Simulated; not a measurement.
# PtS2(100) (P-3m1 bulk, slab 9 Å thick) with one adsorbed Ag per surface cell: relaxation and tunnelling images, part 2 of 4

Aim: relax PtS2(100) (P-3m1 bulk, slab 9 Å thick) with one adsorbed Ag per surface cell, then simulate its STM images at several biases, and see how charge moves on adsorption.

DFT PBE, scalar-relativistic, plane waves, PAW.

## Step 3: Densities by energy window

The COD entry's cell or inner coordinates are ideal or old and differ from later refinements, so a difference from it is no clean test against experiment.

The windows are in eV from the zero of bias; a denser mesh resolves them.

Input file input.yaml:

```yaml
crystal:
  lattice:
    - [3.54319948, 0.0, 0.0]
    - [0.0, 5.0388, 0.0]
    - [0.0, 0.0, 30.6826688833]
  atoms:
    - { symbol: S, position: [0.0, 0.25, 0.3259168894] }
    - { symbol: Pt, position: [0.5, 0.0, 0.3592527706] }
    - { symbol: S, position: [0.0, 0.75, 0.3925886434] }
    - { symbol: S, position: [0.5, 0.25, 0.4259245161] }
    - { symbol: Pt, position: [0.0, 0.007542671, 0.4599195946] }
    - { symbol: S, position: [0.5, 0.76048313, 0.4930819542] }
    - { symbol: S, position: [0.0, 0.2526600544, 0.5273014228] }
    - { symbol: Pt, position: [0.5, 0.033425021, 0.564311476] }
    - { symbol: S, position: [0.0, 0.8784518391, 0.6093993122] }
    - { symbol: Ag, position: [0.0, 1.3931727778, 0.6168843788] }
basis:
  ecutwfc: 420.0
  fft_grid_basis: typed
kpoints:
  mp_grid: { grid: [17, 12, 1] }
hamiltonian:
  xc: pbe
  pseudopotentials: { kind: paw }
scf:
  occupations: { method: gaussian, width: 0.05 }
output:
  forces: true
  eigenvalues: true
  populations: true
  band_densities:
    - { e_range: [-2.0, -1.0] }
    - { e_range: [-1.0, -0.5] }
    - { e_range: [-0.5, -0.25] }
    - { e_range: [-0.25, 0.0] }
    - { e_range: [0.0, 0.25] }
    - { e_range: [0.25, 0.5] }
    - { e_range: [0.5, 1.0] }
    - { e_range: [1.0, 1.5] }
  band_residual_tolerance: 1.0e-05
  write_potential: true
  elf: true
  write_density: true
  volumetric_format: npy
efield:
  axis: 3
  dipole_correction: true
  ramp_width: 0.04
magnetization:
  spin_polarized: true
checkpoint:
  read: start.run
  write: ck
  compress: false
  write_wavefunctions: false
  write_every: 100000
```

The run is started by

```sh
dft run input.yaml --threads 4 --pin off --max-ram 8847MiB --backend cpu --events-out ev --progress --plain --runs-dir out
```

The program printed:

```text
Warning: checkpoint.read: spin seed differs: saved e906130b9141…, current e6613bafa9c7…; the loaded state replaces the seed-built initial guess (but the starting_ns of a DFT+U solve that opens without the state's occupation matrices), so the run may converge into the producing seed's basin, or, where the symmetry group that follows from this deck's starting moments and starting_ns does not hold the saved magnetisation, lose that magnetisation at its first build. Where atoms have moved since the state was saved, this difference can also decide whether moments are moved with them. A self-consistent run of this deck without the state starts from its starting moments and, under a DFT+U term, its starting_ns
Warning: RAYON_NUM_THREADS=4 ignored (pool sized by the plan → 4); use --threads N
band count auto-derived: 68 (N_el = 109.0; filled up to band 55; 66 by the electrons, moments and atoms)
[... 10 set-up lines as earlier in the session ...]
Crystal: 10 atoms, lattice volume = 547.792 Å³
Basis set: ecut = 420 eV, 10689 PW (Γ), exchange–correlation on 48×72×432 points (8 copies of the dense FFT grid, shifted against one another)
Bands: 68, of which v1, the nominal top of the filled ones, is band 55 counted from 1 (54 counted from 0)
[... 1 set-up line as earlier in the session ...]
Space group: Pm (ITA 6), of the structure as read, at distance tolerance 8.2e-5 Å
k-points: 63 of 204 (time reversal used)
[... 7 set-up lines as earlier in the session ...]
Initial density: read from a saved state, or passed on in memory by an earlier SCF of this step, an earlier step, the calling program or the single point that the run made first
Stability of the state it starts from, as read at its close in the collinear treatment: not read negative (Ritz values of 1 − χ₀K, real part plus size of imaginary part, from 0.74 to 0.94, by its mixing steps under the symmetry group of the SCF that read it); its run was given moments
[... 2 set-up lines as earlier in the session ...]
iter 1 solved again at ethr=3.32e-6 eV; its pass at ethr=3.10e-3 eV (dr2=3.62e-3 eV) is discarded
SCF iter   1: F=—  HF=-50573.041952 eV  |F-HF|=—  |Δ(HF+E_count)|=         —  Δρ=1.94e-4 (↑1.73e-4 ↓1.94e-4)  dr2=5.33e-4  dr2_m=1.48e-4  M=0.163 μB ∫|m|=0.215 μB  β_m=1.20  ethr=3.32e-6  p=0.146 e·Å  D=4.82e-2 V/Å  ΔV_dip=-1.48 eV  dr2_dipole=1.81e-4  V_vac-E_F(+/−)=4.60/6.08 eV  ⟨swp⟩=3.7  Hψ=62076  notcnv=0
efield: sawtooth ramp at fractional position 0.9800 (handed on by an earlier solve), width 0.0400; the density the first Hamiltonian is built on has a dipole p = 0.146 e·Å; the dipole correction subtracts the counter field D = 4.82e-2 V/Å, which shifts the + side's vacuum level by -1.48 eV against the − side's; the planar-averaged density in the ramp window peaks in size at 8.8e-7 e/Å³
preconditioner: auto → LDOS  [metal: Δε(μ)=0.008 eV  Ē_g=8.663 eV  σ=0.050 eV  W_gap=0.09  n_scr=76 (ndim 8)  ℏωp=13.9 eV  f_vac=0.615  D(μ)=6.69/eV (n_scr^D=28)]
spin=Collinear: LDOS preconditioning applied to the charge; magnetization (m = ρ↑ − ρ↓) channel mixes plain (no charge-response kernel on spin).
SCF iter   2: F=—  HF=-50573.042209 eV  |F-HF|=—  |Δ(HF+E_count)|=   2.58e-4  Δρ=1.57e-4 (↑9.79e-5 ↓1.57e-4)  dr2=1.14e-3  dr2_m=6.83e-5  M=0.149 μB ∫|m|=0.198 μB  β_m=0.53  ethr=4.89e-7  p=0.146 e·Å  D=4.83e-2 V/Å  ΔV_dip=-1.48 eV  dr2_dipole=4.64e-4  V_vac-E_F(+/−)=4.60/6.08 eV  ⟨swp⟩=2.0  Hψ=13198  notcnv=0
density mixer auto → msr1: a metal under ldos (density of states about μ 0.71 of a free-electron gas's, 76 screened modes)
SCF iter   3: F=—  HF=-50573.042255 eV  |F-HF|=—  |Δ(HF+E_count)|=   4.55e-5  Δρ=1.39e-4 (↑7.98e-5 ↓1.39e-4)  dr2=7.23e-4  dr2_m=5.44e-5  M=0.144 μB ∫|m|=0.191 μB  β_m=0.77  ethr=4.89e-7  p=0.147 e·Å  D=4.84e-2 V/Å  ΔV_dip=-1.49 eV  dr2_dipole=2.93e-4  V_vac-E_F(+/−)=4.60/6.08 eV  ⟨swp⟩=1.0  Hψ=8590  notcnv=0  defer=2
SCF iter   4: F=—  HF=-50573.042449 eV  |F-HF|=—  |Δ(HF+E_count)|=   1.95e-4  Δρ=9.06e-5 (↑5.73e-5 ↓9.06e-5)  dr2=1.06e-4  dr2_m=2.49e-5  M=0.125 μB ∫|m|=0.162 μB  β_m=0.88  ethr=4.89e-7  p=0.148 e·Å  D=4.88e-2 V/Å  ΔV_dip=-1.50 eV  dr2_dipole=3.41e-5  V_vac-E_F(+/−)=4.59/6.09 eV  ⟨swp⟩=2.0  Hψ=12908  notcnv=0  defer=2
SCF iter   5: F=—  HF=-50573.042593 eV  |F-HF|=—  |Δ(HF+E_count)|=   1.43e-4  Δρ=5.62e-5 (↑5.05e-5 ↓5.62e-5)  dr2=4.90e-5  dr2_m=1.03e-5  M=0.097 μB ∫|m|=0.121 μB  β_m=0.87  ethr=9.71e-8  p=0.149 e·Å  D=4.92e-2 V/Å  ΔV_dip=-1.51 eV  dr2_dipole=5.56e-6  V_vac-E_F(+/−)=4.59/6.10 eV  ⟨swp⟩=3.0  Hψ=18698  notcnv=0  defer=3
SCF iter   6: F=—  HF=-50573.042996 eV  |F-HF|=—  |Δ(HF+E_count)|=   4.04e-4  Δρ=4.17e-5 (↑4.17e-5 ↓3.88e-5)  dr2=1.80e-5  dr2_m=6.56e-6  M=0.079 μB ∫|m|=0.096 μB  β_m=0.93  ethr=4.50e-8  p=0.149 e·Å  D=4.92e-2 V/Å  ΔV_dip=-1.51 eV  dr2_dipole=2.68e-6  V_vac-E_F(+/−)=4.59/6.10 eV  ⟨swp⟩=2.8  Hψ=14578  notcnv=0  defer=3
SCF iter   7: F=—  HF=-50573.043042 eV  |F-HF|=—  |Δ(HF+E_count)|=   4.58e-5  Δρ=3.64e-5 (↑3.64e-5 ↓3.01e-5)  dr2=1.69e-5  dr2_m=3.94e-6  M=0.057 μB ∫|m|=0.068 μB  β_m=0.88  ethr=1.65e-8  p=0.149 e·Å  D=4.93e-2 V/Å  ΔV_dip=-1.51 eV  dr2_dipole=3.90e-6  V_vac-E_F(+/−)=4.59/6.10 eV  ⟨swp⟩=3.0  Hψ=20337  notcnv=0  defer=3
SCF iter   8: F=—  HF=-50573.043060 eV  |F-HF|=—  |Δ(HF+E_count)|=   1.86e-5  Δρ=2.74e-5 (↑2.53e-5 ↓2.74e-5)  dr2=2.21e-5  dr2_m=2.63e-6  M=0.040 μB ∫|m|=0.047 μB  β_m=0.94  ethr=1.55e-8  p=0.149 e·Å  D=4.93e-2 V/Å  ΔV_dip=-1.51 eV  dr2_dipole=5.65e-6  V_vac-E_F(+/−)=4.59/6.10 eV  ⟨swp⟩=3.0  Hψ=18412  notcnv=0  defer=3
SCF iter   9: F=—  HF=-50573.043074 eV  |F-HF|=—  |Δ(HF+E_count)|=   1.32e-5  Δρ=1.79e-5 (↑1.57e-5 ↓1.79e-5)  dr2=1.87e-6  dr2_m=1.09e-6  M=0.022 μB ∫|m|=0.025 μB  β_m=0.97  ethr=1.55e-8  p=0.149 e·Å  D=4.93e-2 V/Å  ΔV_dip=-1.51 eV  dr2_dipole=1.50e-8  V_vac-E_F(+/−)=4.59/6.10 eV  ⟨swp⟩=2.7  Hψ=14359  notcnv=0  defer=3
SCF iter  10: F=—  HF=-50573.043080 eV  |F-HF|=—  |Δ(HF+E_count)|=   6.44e-6  Δρ=1.08e-5 (↑6.55e-6 ↓1.08e-5)  dr2=1.49e-6  dr2_m=2.39e-7  M=0.005 μB ∫|m|=0.006 μB  β_m=0.95  ethr=1.71e-9  p=0.149 e·Å  D=4.92e-2 V/Å  ΔV_dip=-1.51 eV  dr2_dipole=2.21e-8  V_vac-E_F(+/−)=4.59/6.10 eV  ⟨swp⟩=3.1  Hψ=19935  notcnv=0  defer=3
SCF iter  11: F=—  HF=-50573.043081 eV  |F-HF|=—  |Δ(HF+E_count)|=   7.77e-7  Δρ=6.75e-6 (↑3.41e-6 ↓6.75e-6)  dr2=7.68e-7  dr2_m=8.49e-8  M=0.001 μB ∫|m|=0.004 μB  β_m=0.95  ethr=1.37e-9  p=0.149 e·Å  D=4.93e-2 V/Å  ΔV_dip=-1.51 eV  dr2_dipole=5.90e-8  V_vac-E_F(+/−)=4.59/6.10 eV  ⟨swp⟩=2.2  Hψ=13663  notcnv=0  defer=3
SCF iter  12: F=—  HF=-50573.043081 eV  |F-HF|=—  |Δ(HF+E_count)|=   3.53e-7  Δρ=3.76e-6 (↑3.76e-6 ↓2.42e-6)  dr2=6.94e-7  dr2_m=1.30e-8  M=-0.000 μB ∫|m|=0.002 μB  β_m=0.86  ethr=7.05e-10  p=0.149 e·Å  D=4.92e-2 V/Å  ΔV_dip=-1.51 eV  dr2_dipole=2.01e-7  V_vac-E_F(+/−)=4.59/6.10 eV  ⟨swp⟩=2.0  Hψ=13474  notcnv=0  defer=3
SCF iter  13: F=—  HF=-50573.043081 eV  |F-HF|=—  |Δ(HF+E_count)|=   9.66e-8  Δρ=2.31e-6 (↑2.31e-6 ↓1.59e-6)  dr2=1.66e-7  dr2_m=8.60e-9  M=-0.000 μB ∫|m|=0.001 μB  β_m=0.85  ethr=6.37e-10  p=0.149 e·Å  D=4.93e-2 V/Å  ΔV_dip=-1.51 eV  dr2_dipole=4.51e-8  V_vac-E_F(+/−)=4.59/6.10 eV  ⟨swp⟩=2.0  Hψ=10828  notcnv=0  defer=3
SCF iter  14: F=—  HF=-50573.043081 eV  |F-HF|=—  |Δ(HF+E_count)|=   3.99e-8  Δρ=1.70e-6 (↑1.70e-6 ↓1.06e-6)  dr2=1.09e-7  dr2_m=3.47e-9  M=-0.000 μB ∫|m|=0.001 μB  β_m=0.70  ethr=9.17e-11  p=0.149 e·Å  D=4.93e-2 V/Å  ΔV_dip=-1.51 eV  dr2_dipole=2.40e-8  V_vac-E_F(+/−)=4.59/6.10 eV  ⟨swp⟩=23.4  Hψ=72139  notcnv=0
SCF iter  15: F=—  HF=-50573.043081 eV  |F-HF|=—  |Δ(HF+E_count)|=   8.45e-9  Δρ=8.48e-7 (↑8.48e-7 ↓4.19e-7)  dr2=1.29e-8  dr2_m=1.22e-9  M=-0.000 μB ∫|m|=0.001 μB  β_m=0.85  ethr=9.17e-11  p=0.149 e·Å  D=4.93e-2 V/Å  ΔV_dip=-1.51 eV  dr2_dipole=1.42e-9  V_vac-E_F(+/−)=4.59/6.10 eV  ⟨swp⟩=17.0  Hψ=62029  notcnv=0
SCF iter  16: F=—  HF=-50573.043081 eV  |F-HF|=—  |Δ(HF+E_count)|=   1.52e-8  Δρ=4.51e-7 (↑4.51e-7 ↓3.66e-7)  dr2=2.73e-9  dr2_m=3.97e-10  M=-0.000 μB ∫|m|=0.000 μB  β_m=0.80  ethr=1.18e-11  p=0.149 e·Å  D=4.93e-2 V/Å  ΔV_dip=-1.51 eV  dr2_dipole=6.05e-14  V_vac-E_F(+/−)=4.59/6.10 eV  ⟨swp⟩=16.9  Hψ=60041  notcnv=0
SCF iter  17: F=-50573.043081 eV  HF=-50573.043081 eV  |F-HF|=6.80e-9  |Δ(HF+E_count)|=   1.46e-8  Δρ=3.01e-7 (↑3.01e-7 ↓2.10e-7)  dr2=2.32e-9  dr2_m=1.05e-10  M=-0.000 μB ∫|m|=0.000 μB  ethr=2.50e-12  p=0.149 e·Å  D=4.93e-2 V/Å  ΔV_dip=-1.51 eV  dr2_dipole=1.88e-12  V_vac-E_F(+/−)=4.59/6.10 eV  ⟨swp⟩=17.6  Hψ=60689  notcnv=0
SCF 1 converged in 17 iterations: F = -50573.043081 eV  dr2 = 2.32e-9
solved again in the potential of the output density, not every published eigenvalue holds within its bar: in spin ↑, 62 eigenvalues moved, the lowest at band 63; the one that moved furthest (k=7, band 63), published at 5.165 eV, moved by -0.0027 eV, against a bar of 0.0010 eV; in spin ↓, 62 eigenvalues moved, the lowest at band 63; the one that moved furthest (k=7, band 63), published at 5.165 eV, moved by -0.0027 eV, against a bar of 0.0010 eV (bands and k-points counted from 0; bands.shift_under_output_density.table_levels in the report). At each k-point, in each spin channel, the i-th published eigenvalue, in ascending order, is compared with the i-th on the output side: "moved" is said of an eigenvalue by its index, where the two differ by more than its bar. The level there was still moving when the self-consistency loop ended, or the two rows pair different levels: a move about equal to the distance to the next published one (band + 1 or band - 1 at that k-point) is a sign that the rows do. An eigenvalue that was not read stands at or over a band that did not come within the tolerance in that solve, or its shift or its bar came out as no number: whether it is settled is not known. No published value changes. The table publishes no pair of band edges (a metal's, for one, or one whose gap the smearing's tails bridge, one under two Fermi levels, one with no empty band)
WARN: The output density's exchange-correlation potential varies sharply where the density is thin. Do not read a vacuum level from v_tot or v_xc, or from such a field of the output density. On a cell that repeats whose density bears no net charge and no dipole along the vacuum's axis use v_es (v_loc + v_h of the components); under efield.dipole_correction with no amplitude use v_es + v_field, which holds any external_charges[].barrier, or the levels of the report's work_function block, which leave it out; under a non-zero efield.amplitude the vacuum is tilted and has no level; on a cell that repeats and bears such a dipole with no correction it is tilted too, and efield.dipole_correction with no amplitude gives each side of its ramp a level where efield: is served; in a cell that repeats whose density bears a net charge (total_charge, or a fill off its count) it is curved and has none; of a slab under crystal.periodic whose density bears no net charge use v_es, which has a level on each side, short of where the two are joined; of another it falls or rises all the way out and has none; of a slab beside external_charges read slab_vacuum_level instead, which it has where they leave it neutral. The grid or the basis barely resolves most such structure, and the values can differ between equally converged runs; as a rule a tighter scf.convergence.dr2_threshold does not remove it. Where the density itself ripples (under the LDA too) a higher basis.ecutwfc lessens it. The files hold the spikes' plane waves up to the density's cutoff. Files: v_tot_of_output_density and the like, and their columns of v_z.tsv (output.write_potential); v_xc_of_output_density and the like, and their columns of v_comp_z.tsv (output.write_potential_components). Measured: with its Gaussian average of σ = 0.25 Å subtracted twice, the exchange-correlation potential is over 0.1 eV at 17 of the grid points where the equally averaged density (valence and model cores) is under 1e-3 e/Å³, and 0.159 eV at the most among them, at an averaged density of 8.7e-4 e/Å³. The input density's (outcome.potential() and, of a run that writes arrays, v_tot and v_xc) is over 0.1 eV, so measured, at 22 points of its own thin density, 0.245 eV at the most. See output.write_potential in the manual, Limitations
SCF converged after 17 iterations
Magnetization: -0.0001 μB (54.5000 up, 54.5000 down)
Absolute magnetization: 0.0002 μB (∫|ρ↑−ρ↓|, with the PAW one-centre terms)
Spin contamination: 0.0000 ħ² per cell (⟨S²⟩ above its minimum at these occupations)
Per-site moments (μB) at R_I (Å): [(-5.7589774879120186e-5, 0.9909962638018579), (-8.587422638073038e-6, 0.9909961965291664), (2.477925916290386e-6, 0.9909962185378157), (7.111048021492194e-6, 0.9864767779281379), (-1.2009180100247583e-6, 0.9864767779281379), (6.559631578831748e-6, 0.9868692313478704), (-1.320301709335272e-7, 0.9803624395259832), (2.2876233197713886e-6, 0.9803624395259832), (9.536848073364317e-7, 0.981557156431638), (-7.231547117226633e-8, 1.0130940893978768)]
Free energy (F): -50573.043081 eV
Harris-Foulkes:  -50573.043081 eV  (|F-HF|=6.80e-9)
Internal energy: -50573.035070 eV  (E = F + TS)
E sigma→0 (E₀):  -50573.039076 eV
Entropy (-TS):   -0.008011 eV (-0.801 meV/atom)
Fermi energy:    0.236809 eV
Dipole field:    D = 0.049257 V/Å  (p = 0.149115 e·Å, saw-weighted, corrected)
Work function:   Φ+ = 4.5931 eV   Φ− = 6.1045 eV
Levels:          The Fermi level and band energies are counted from a zero that moves with the ramp; work functions are not
--- Per-component energies (eV) ---
  E_band       = -2422.727007
  E_kinetic    = 3069.343258
  E_local      = -144207.085011  (includes V_loc(G=0)·N_el)
  E_nonlocal   = 849.703787
  E_hartree    = 70415.263623
  E_xc         = -1546.434548
  E_vxc        = -1659.356610  (∫ρ·V_xc dr)
  E_paw        = -35865.712956  (= ΣΔE_a)
  E_vpaw       = -1307.737139  (= ΣTr[D̂ρ^β])
  E_aug_tail   = 0.000900  (compensation charges beyond the density's cutoff)
  E_efield     = 0.003672  (sawtooth field / dipole correction)
  E_vefield    = 1.868115  (∫n·V_field dr)
  E_ewald      = 56711.882204
  E_smearing   = -0.008011  (= −TS)
  E_closure    = 0.000000  (closes the sum)
  Σ components = -50573.043081   (vs F -50573.043081, Δ=0.00e0)
--- Forces (eV/Å), atoms counted from 1 ---
  atom   1  S      0.00000000    -1.11688204     0.52220345
  atom   2  Pt     0.00000000     1.30112699     0.13411069
  atom   3  S      0.00000000     0.19702935    -0.49083138
  atom   4  S      0.00000000    -0.39904614    -0.16470160
  atom   5  Pt     0.00000000     0.00306541     0.01264475
  atom   6  S      0.00000000     0.01508432     0.00026800
  atom   7  S      0.00000000    -0.00397227     0.00365708
  atom   8  Pt     0.00000000     0.00288364    -0.00715461
  atom   9  S      0.00000000     0.00780485     0.01315386
  atom  10  Ag     0.00000000    -0.00709694    -0.02336056
  max |Σ_I F_I| component: 1.03e-5 eV/Å
--- Band table (eV; the first three rows and the last of 126) ---
  k-point 0 ↑: bands = ["-99.1274", "-98.4866", "-98.4256", "-91.1233", "-54.6867", "-54.5936", "-54.5929", "-53.3675", "-53.3426", "-53.2651", "-52.8573", "-52.7887", "-52.6787", "-52.6724", "-52.5233", "-52.4666", "-14.6017", "-13.8936", "-13.0729", "-12.6463", "-12.2091", "-11.5261", "-6.4505", "-6.2761", "-5.9558", "-5.8949", "-5.5307", "-5.4245", "-5.0226", "-4.9123", "-4.6769", "-4.2357", "-3.9907", "-3.8674", "-3.7176", "-3.4183", "-3.3476", "-3.3138", "-3.2884", "-3.1659", "-2.8816", "-2.5658", "-2.4258", "-2.3485", "-2.2786", "-1.9376", "-1.9331", "-1.7986", "-1.0975", "-1.0368", "-0.9727", "-0.6514", "-0.4578", "-0.1357", "0.2100", "1.0887", "1.2784", "1.9044", "2.2582", "2.5662", "3.0228", "4.1846", "4.6161", "5.1162", "5.5531", "5.7165", "5.7364", "5.9913"]
  k-point 1 ↑: bands = ["-99.1274", "-98.4866", "-98.4256", "-91.1233", "-54.6868", "-54.5936", "-54.5929", "-53.3675", "-53.3426", "-53.2651", "-52.8573", "-52.7887", "-52.6787", "-52.6724", "-52.5233", "-52.4666", "-14.5813", "-13.8803", "-13.0634", "-12.6506", "-12.2439", "-11.5453", "-6.4928", "-6.2143", "-5.9559", "-5.9154", "-5.5366", "-5.4237", "-5.0270", "-4.9370", "-4.6521", "-4.2500", "-4.0078", "-3.8777", "-3.7244", "-3.4894", "-3.4227", "-3.3306", "-3.3078", "-3.0069", "-2.8741", "-2.5853", "-2.4354", "-2.3427", "-2.1978", "-1.9378", "-1.9164", "-1.8052", "-1.1475", "-1.0265", "-0.9554", "-0.6517", "-0.4014", "-0.1316", "0.2418", "1.0633", "1.3673", "1.9383", "2.2239", "2.5813", "3.0072", "4.2041", "4.6923", "5.1344", "5.5415", "5.6590", "5.7990", "6.0027"]
  k-point 2 ↑: bands = ["-99.1274", "-98.4866", "-98.4256", "-91.1233", "-54.6868", "-54.5936", "-54.5929", "-53.3675", "-53.3426", "-53.2651", "-52.8573", "-52.7887", "-52.6787", "-52.6724", "-52.5233", "-52.4666", "-14.5223", "-13.8429", "-13.0374", "-12.6656", "-12.3412", "-11.5943", "-6.5686", "-6.1469", "-5.9560", "-5.8983", "-5.5526", "-5.4388", "-5.0390", "-5.0144", "-4.5744", "-4.3370", "-4.0707", "-3.9050", "-3.7141", "-3.6033", "-3.4317", "-3.3244", "-3.2933", "-2.8932", "-2.8559", "-2.6219", "-2.4457", "-2.3279", "-2.0442", "-1.9333", "-1.8557", "-1.8125", "-1.2621", "-1.0000", "-0.9354", "-0.6528", "-0.3019", "-0.1131", "0.2864", "1.0720", "1.6015", "2.0412", "2.1482", "2.5979", "2.9733", "4.2516", "4.8967", "5.1791", "5.4854", "5.7125", "5.7745", "6.0427"]
  k-point 62 ↓: bands = ["-99.1272", "-98.4864", "-98.4254", "-91.1231", "-54.6864", "-54.5995", "-54.5924", "-53.3825", "-53.3411", "-53.2638", "-52.8730", "-52.7869", "-52.6872", "-52.6773", "-52.5222", "-52.4656", "-13.1897", "-13.0481", "-12.6895", "-12.6389", "-12.5118", "-11.4433", "-6.7652", "-6.6918", "-6.0773", "-5.9893", "-5.5232", "-5.2916", "-5.1905", "-4.8419", "-4.5410", "-4.3477", "-4.1417", "-4.1324", "-3.9784", "-3.6502", "-3.5576", "-3.2444", "-3.1852", "-2.9259", "-2.8616", "-2.7272", "-2.6805", "-2.5997", "-2.4786", "-2.2593", "-2.1348", "-2.0502", "-1.8936", "-1.7145", "-1.4085", "-1.0335", "-0.4641", "-0.0857", "0.1187", "0.6764", "1.9308", "2.1214", "2.3101", "2.7899", "2.7988", "4.5891", "5.1042", "5.1598", "5.6706", "6.2598", "6.4747", "7.4481"]
--- Löwdin populations: 10 sites ---
  site symbol       q [e]    m [muB]
     0      S      6.3112    -0.0001
     1     Pt     17.3509    -0.0000
     2      S      6.2274     0.0000
     3      S      6.0806     0.0000
     4     Pt     17.3369    -0.0000
     5      S      6.2236     0.0000
     6      S      6.2394    -0.0000
     7     Pt     17.5157     0.0000
     8      S      6.4279     0.0000
     9     Ag     18.5108    -0.0000
  spilling = 0.007115 (of n_electrons = 109.000000)
--- Band densities, each state counted as filled ---
  window                                       electrons  max residual (eV)  cut levels
  e_range: [-2, -1]                  4.549020 + 4.549020             3.8e-9           0
  e_range: [-1, -0.5]                1.352941 + 1.352941             5.0e-9           0
  e_range: [-0.5, -0.25]             0.750000 + 0.750000             5.6e-9           0
  e_range: [-0.25, 0]                0.656863 + 0.656863             1.0e-8           0
  e_range: [0, 0.25]                 0.514706 + 0.514706             2.5e-6           0
  e_range: [0.25, 0.5]               0.049020 + 0.049020             3.0e-6           0
  e_range: [0.5, 1]                  0.906863 + 0.906863             3.5e-6           0
  e_range: [1, 1.5]                  1.186275 + 1.186275             3.5e-6           0
```

It took 23 min on 4 threads of Arm Neoverse N1, shared host; peak memory 4.6 GiB.

From the log: work function 4.59 eV (top face), 6.10 eV (bottom face); dipole along +c 0.149 e·Å per cell.

band_densities.tsv:

```
# window	n_electrons_up	n_electrons_dn	max_residual_ev	n_cut_levels
# fermi_ev = 0.236809
# range_zeros_ev = 0.236809 0.236809
# range_zeros_ev: from where a range's energies are measured, in spin up and in spin down where the run solves two channels
e_range_-2_-1	4.549020	4.549020	3.839e-9	0
e_range_-1_-0.5	1.352941	1.352941	5.033e-9	0
e_range_-0.5_-0.25	0.750000	0.750000	5.551e-9	0
e_range_-0.25_0	0.656863	0.656863	1.047e-8	0
e_range_0_0.25	0.514706	0.514706	2.514e-6	0
e_range_0.25_0.5	0.049020	0.049020	2.986e-6	0
e_range_0.5_1	0.906863	0.906863	3.524e-6	0
e_range_1_1.5	1.186275	1.186275	3.526e-6	0
```

[end of part 2 of 4]
